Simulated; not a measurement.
# C₂H₅ClSi₂: one molecule under many settings, part 2 of 2

Gaussian basis; the settings change from run to run. Earlier steps stand in the parts before.

## (7) wB97/cc-pVTZ-DK

Input file in.yaml:

```yaml
crystal:
  periodic: [false, false, false]
  atoms:
    - {symbol: Si, position_ang: [-1.191244, -2.146646, 0.063736]}
    - {symbol: C, position_ang: [-0.299552, -0.550536, 0.062244]}
    - {symbol: C, position_ang: [0.296041, 0.507363, 0.053034]}
    - {symbol: Si, position_ang: [1.188043, 2.090269, 0.054782]}
    - {symbol: Cl, position_ang: [1.449073, 2.731922, -1.873913]}
    - {symbol: H, position_ang: [-2.503342, -1.966345, 0.730069]}
    - {symbol: H, position_ang: [-1.389240, -2.585220, -1.338397]}
    - {symbol: H, position_ang: [-0.383183, -3.147951, 0.800377]}
    - {symbol: H, position_ang: [2.519891, 1.909590, 0.670387]}
    - {symbol: H, position_ang: [0.396715, 3.106354, 0.780583]}
basis:
  gaussian: {orbitals: cc-pVTZ-DK}
hamiltonian: {xc: {name: wB97}}
```

Run with:

```bash
$ dft run in.yaml --threads 2 --pin off --events-out ev --progress --plain --max-ram 32768MiB --backend cpu
```

What it wrote, cut to the lines that bear on the results:

```text
Functional definition: wB97
  name "wB97"
  cite "Chai & Head-Gordon, J. Chem. Phys. 128, 084106 (2008) doi:10.1063/1.2834918"
  cite "Becke, J. Chem. Phys. 107, 8554 (1997) doi:10.1063/1.475007"
[...]
  # The coefficients of nought are those of the uniform gas.
[...]
      + integral(e_c_pw_opposite_spin*poly(b97_u_opposite, 1, cos1, cos2, cos3, cos4))
1446 factors; their error is unknown
457 factors; integrals over basis functions are off by at most 3.5e-5 eV
[...]
mean field -30506.75002428 eV, -1121.1023851745 hartree, gradient 2.4e-5 eV, S^2 0.000000; 0 other end points of the search recorded, 0 dependent functions left out
reference -30506.75001093 eV, -1121.1023846837 hartree; 31, 31 occupied and 201, 201 virtual orbitals, 1446 factors
Total energy: -30506.75001093 eV, -1121.1023846837 hartree
Relativity: scalar
```

Run time: 12 s. Hardware: 2 threads, shared host; peak memory 0.51 GiB.

## (8) SVWN5/6-31G

Set apart from the defaults: charge +1, multiplicity 2, atoms shaken by 0.03 Å.

Input file in.yaml:

```yaml
crystal:
  periodic: [false, false, false]
  atoms:
    - {symbol: Si, position_ang: [-1.164637, -2.148279, 0.064769]}
    - {symbol: C, position_ang: [-0.298093, -0.533609, 0.048692]}
    - {symbol: C, position_ang: [0.255710, 0.484665, 0.074590]}
    - {symbol: Si, position_ang: [1.167774, 2.070265, 0.069149]}
    - {symbol: Cl, position_ang: [1.434824, 2.745642, -1.849354]}
    - {symbol: H, position_ang: [-2.558255, -1.979682, 0.682442]}
    - {symbol: H, position_ang: [-1.380140, -2.606189, -1.315321]}
    - {symbol: H, position_ang: [-0.371020, -3.127191, 0.825779]}
    - {symbol: H, position_ang: [2.553290, 1.932643, 0.684577]}
    - {symbol: H, position_ang: [0.452555, 3.155580, 0.735680]}
basis:
  gaussian: {orbitals: 6-31G}
total_charge: 1
magnetization: {spin_polarized: true, initial_magnetization: 1}
hamiltonian: {xc: {name: SVWN5}}
output: {forces: true}
```

Same command.

What it wrote, cut to the lines that bear on the results:

```text
Functional definition: SVWN5
  name "SVWN5"
  cite "Dirac, Proc. Camb. Phil. Soc. 26, 376 (1930) doi:10.1017/S0305004100016108"
  cite "Slater, Phys. Rev. 81, 385 (1951) doi:10.1103/PhysRev.81.385"
  cite "Vosko, Wilk & Nusair, Can. J. Phys. 58, 1200 (1980) doi:10.1139/p80-159"
[...]
834 factors; integrals over basis functions are off by at most 1.7e-4 eV
[...]
mean field -30294.31385873 eV, -1113.2955000848 hartree, gradient 3.7e-6 eV, S^2 0.751068; 8 other end points of the search recorded, 0 dependent functions left out
[...]
reference -30294.31390161 eV, -1113.2955016608 hartree; 31, 30 occupied and 36, 37 virtual orbitals, 834 factors
Total energy: -30294.31390161 eV, -1113.2955016608 hartree
Atom 0 at    -1.164637    -2.148279     0.064769 Å, force    -0.453420     0.059416    -0.174540 eV/Å
Atom 1 at    -0.298093    -0.533609     0.048692 Å, force    -4.861792    -8.773743    -0.051612 eV/Å
Atom 2 at     0.255710     0.484665     0.074590 Å, force     5.009593     9.140125     0.335256 eV/Å
Atom 3 at     1.167774     2.070265     0.069149 Å, force     0.240495    -1.365864     1.155811 eV/Å
Atom 4 at     1.434824     2.745642    -1.849354 Å, force     0.335510     0.707645    -2.002823 eV/Å
Atom 5 at    -2.558255    -1.979682     0.682442 Å, force     0.101604     0.099145     0.152580 eV/Å
Atom 6 at    -1.380140    -2.606189    -1.315321 Å, force    -0.085875    -0.084662    -0.695916 eV/Å
Atom 7 at    -0.371020    -3.127191     0.825779 Å, force     0.349981    -0.357806     0.605145 eV/Å
Atom 8 at     2.553290     1.932643     0.684577 Å, force    -0.016141    -0.097180     0.036122 eV/Å
Atom 9 at     0.452555     3.155580     0.735680 Å, force    -0.619956     0.672924     0.639979 eV/Å
Dipole moment:    -0.187659    -0.366443     0.628848 e Å
```

Run time: 6 s. Hardware: 2 threads, shared host.

Largest force 10.428 eV/Å, ⟨S²⟩ 0.751.

## (9) wPBEh/6-31G*

Set apart from the defaults: high accuracy.

Input file in.yaml:

```yaml
crystal:
  periodic: [false, false, false]
  atoms:
    - {symbol: Si, position_ang: [-1.191244, -2.146646, 0.063736]}
    - {symbol: C, position_ang: [-0.299552, -0.550536, 0.062244]}
    - {symbol: C, position_ang: [0.296041, 0.507363, 0.053034]}
    - {symbol: Si, position_ang: [1.188043, 2.090269, 0.054782]}
    - {symbol: Cl, position_ang: [1.449073, 2.731922, -1.873913]}
    - {symbol: H, position_ang: [-2.503342, -1.966345, 0.730069]}
    - {symbol: H, position_ang: [-1.389240, -2.585220, -1.338397]}
    - {symbol: H, position_ang: [-0.383183, -3.147951, 0.800377]}
    - {symbol: H, position_ang: [2.519891, 1.909590, 0.670387]}
    - {symbol: H, position_ang: [0.396715, 3.106354, 0.780583]}
basis:
  gaussian: {orbitals: "6-31G*"}
hamiltonian: {xc: {name: wPBEh}}
accuracy: high
output: {forces: true}
```

The command is unchanged.

What it wrote, cut to the lines that bear on the results:

```text
Functional definition: wPBEh
  name "wPBEh"
  cite "Heyd, Scuseria & Ernzerhof, J. Chem. Phys. 118, 8207 (2003) doi:10.1063/1.1564060"
  cite "Krukau, Vydrov, Izmaylov & Scuseria, J. Chem. Phys. 125, 224106 (2006) doi:10.1063/1.2404663"
  cite "Heyd & Scuseria, J. Chem. Phys. 120, 7274 (2004) doi:10.1063/1.1668634"
  cite "Ernzerhof & Perdew, J. Chem. Phys. 109, 3313 (1998) doi:10.1063/1.476928"
  cite "Perdew, Burke & Ernzerhof, Phys. Rev. Lett. 77, 3865 (1996) doi:10.1103/PhysRevLett.77.3865"
  parent pbe
[...]
2076 factors; integrals over basis functions are off by at most 8.5e-9 eV
128 factors; integrals over basis functions are off by at most 2.0e-9 eV
[...]
mean field -30419.66310315 eV, -1117.9019998524 hartree, gradient 1.3e-8 eV, S^2 0.000000; 0 other end points of the search recorded, 0 dependent functions left out
[...]
Atom 0 at    -1.191244    -2.146646     0.063736 Å, force     0.017258     0.033411    -0.001096 eV/Å
Atom 1 at    -0.299552    -0.550536     0.062244 Å, force    -0.349707    -0.629407     0.005842 eV/Å
Atom 2 at     0.296041     0.507363     0.053034 Å, force     0.371253     0.662587     0.009652 eV/Å
Atom 3 at     1.188043     2.090269     0.054782 Å, force    -0.067884    -0.135044     0.186580 eV/Å
Atom 4 at     1.449073     2.731922    -1.873913 Å, force     0.053221     0.117121    -0.257917 eV/Å
Atom 5 at    -2.503342    -1.966345     0.730069 Å, force    -0.063132    -0.019674     0.025196 eV/Å
Atom 6 at    -1.389240    -2.585220    -1.338397 Å, force    -0.021736    -0.041900    -0.049854 eV/Å
Atom 7 at    -0.383183    -3.147951     0.800377 Å, force     0.014212    -0.064386     0.027663 eV/Å
Atom 8 at     2.519891     1.909590     0.670387 Å, force     0.064826     0.015484     0.024395 eV/Å
Atom 9 at     0.396715     3.106354     0.780583 Å, force    -0.018312     0.061809     0.029541 eV/Å
Dipole moment:    -0.105706    -0.217183     0.302709 e Å
```

Wall time 12 s (2 threads, shared host).

Largest force 0.760 eV/Å, dipole 1.86 D.

## (10) wB97X/def2-TZVPD

Options: atoms shaken by 0.15 Å.

Input file in.yaml:

```yaml
crystal:
  periodic: [false, false, false]
  atoms:
    - {symbol: Si, position_ang: [-1.257249, -2.261276, 0.000265]}
    - {symbol: C, position_ang: [-0.594454, -0.307880, -0.049592]}
    - {symbol: C, position_ang: [0.204424, 0.368750, 0.068530]}
    - {symbol: Si, position_ang: [1.480633, 2.094019, 0.004561]}
    - {symbol: Cl, position_ang: [1.564673, 2.506687, -1.777832]}
    - {symbol: H, position_ang: [-2.597839, -2.152461, 0.868235]}
    - {symbol: H, position_ang: [-1.467287, -2.659884, -1.308944]}
    - {symbol: H, position_ang: [-0.360489, -2.966618, 0.726453]}
    - {symbol: H, position_ang: [2.430625, 2.047254, 0.883298]}
    - {symbol: H, position_ang: [0.243681, 3.052201, 0.653228]}
basis:
  gaussian: {orbitals: def2-TZVPD}
hamiltonian: {xc: {name: wB97X}}
output: {forces: true}
```

Launched as before.

What it wrote, cut to the lines that bear on the results:

```text
Functional definition: wB97X
  name "wB97X"
  cite "Chai & Head-Gordon, J. Chem. Phys. 128, 084106 (2008) doi:10.1063/1.2834918"
  cite "Becke, J. Chem. Phys. 107, 8554 (1997) doi:10.1063/1.475007"
[...]
  # The coefficients of nought are those of the uniform gas.
[...]
      + exact_x_lr(omega)
[...]
      + integral(e_c_pw_opposite_spin*poly(b97_u_opposite, 1, cos1, cos2, cos3, cos4))
1460 factors; their error is unknown
466 factors; integrals over basis functions are off by at most 4.1e-5 eV
[...]
mean field -30428.82727812 eV, -1118.2387770710 hartree, gradient 2.8e-5 eV, S^2 0.000000; 0 other end points of the search recorded, 0 dependent functions left out
[...]
reference -30428.82722496 eV, -1118.2387751175 hartree; 31, 31 occupied and 220, 220 virtual orbitals, 1460 factors
Total energy: -30428.82722496 eV, -1118.2387751175 hartree
Atom 0 at    -1.257249    -2.261276     0.000265 Å, force    -2.783516     5.866232     1.502760 eV/Å
Atom 1 at    -0.594454    -0.307880    -0.049592 Å, force   -19.680111   -20.564628    -2.541279 eV/Å
Atom 2 at     0.204424     0.368750     0.068530 Å, force    21.691261    19.894448     2.534150 eV/Å
Atom 3 at     1.480633     2.094019     0.004561 Å, force    -9.845698    -2.410639     4.071864 eV/Å
Atom 4 at     1.564673     2.506687    -1.777832 Å, force     1.152998     1.416675    -5.949800 eV/Å
Atom 5 at    -2.597839    -2.152461     0.868235 Å, force     1.317997    -0.399416    -1.103614 eV/Å
Atom 6 at    -1.467287    -2.659884    -1.308944 Å, force    -0.306234    -0.806078    -1.874615 eV/Å
Atom 7 at    -0.360489    -2.966618     0.726453 Å, force     2.132785    -1.649665     1.385061 eV/Å
Atom 8 at     2.430625     2.047254     0.883298 Å, force     4.178832    -0.312254     2.786167 eV/Å
Atom 9 at     0.243681     3.052201     0.653228 Å, force     2.141686    -1.034676    -0.810693 eV/Å
Dipole moment:     0.450468    -0.072113    -0.113505 e Å
```

Wall time 24 s (2 threads, shared host); peak memory 1 GiB.

Largest force 29.542 eV/Å, dipole 2.26 D.

## (11) All runs side by side

```tsv
level	charge	multiplicity	geometry	functions	energy (eV)	time
r2SCAN0/def2-mTZVPP	-1	2	relaxed	144	-30429.733	18 s
revPBE0/cc-pVTZ-DK	-1	2	relaxed	232	-30501.693	18 s
CAM-B3LYP/6-31++G**	1	2	scaled	137	-30420.665	32 s
wB97X/def2-TZVPP	0	1	relaxed	258	-30434.023	69 s
RPBE/ANO-RCC-VTZP	-1	2	relaxed	232	-30416.880	70 s
wB97/cc-pVTZ-DK	0	1	relaxed	232	-30506.750	12 s
SVWN5/6-31G	1	2	shaken	67	-30294.314	6 s
wPBEh/6-31G*	0	1	relaxed	97	-30419.663	12 s
wB97X/def2-TZVPD	0	1	shaken	251	-30428.827	24 s
```

## (12) Results

What follows sums up all 2 parts.

```
                                         quantity                    value
                                             runs                        9
                                         quickest         SVWN5/6-31G, 6 s
                                          slowest  RPBE/ANO-RCC-VTZP, 70 s
spread of total energies, same state and geometry                  87.1 eV
                  dipole, same state and geometry           1.42 to 1.86 D
```

What this shows: RPBE/ANO-RCC-VTZP took 12 times as long as SVWN5/6-31G. The jobs differ in tasks and options as well as level. Total energies at one charge and spin differ by 87 eV between levels, so only differences within one level mean anything. Some of these runs are scalar-relativistic and others not, which shifts the totals of all-electron atoms past neon by eV; core potentials, where a basis has them, take the core out of the total altogether. At the PBE0-D4/def2-TZVP geometry and in the same state, runs without warnings or point charges leave forces up to 0.76 eV/Å (wPBEh/6-31G*), against 29.5 eV/Å where the atoms were moved.
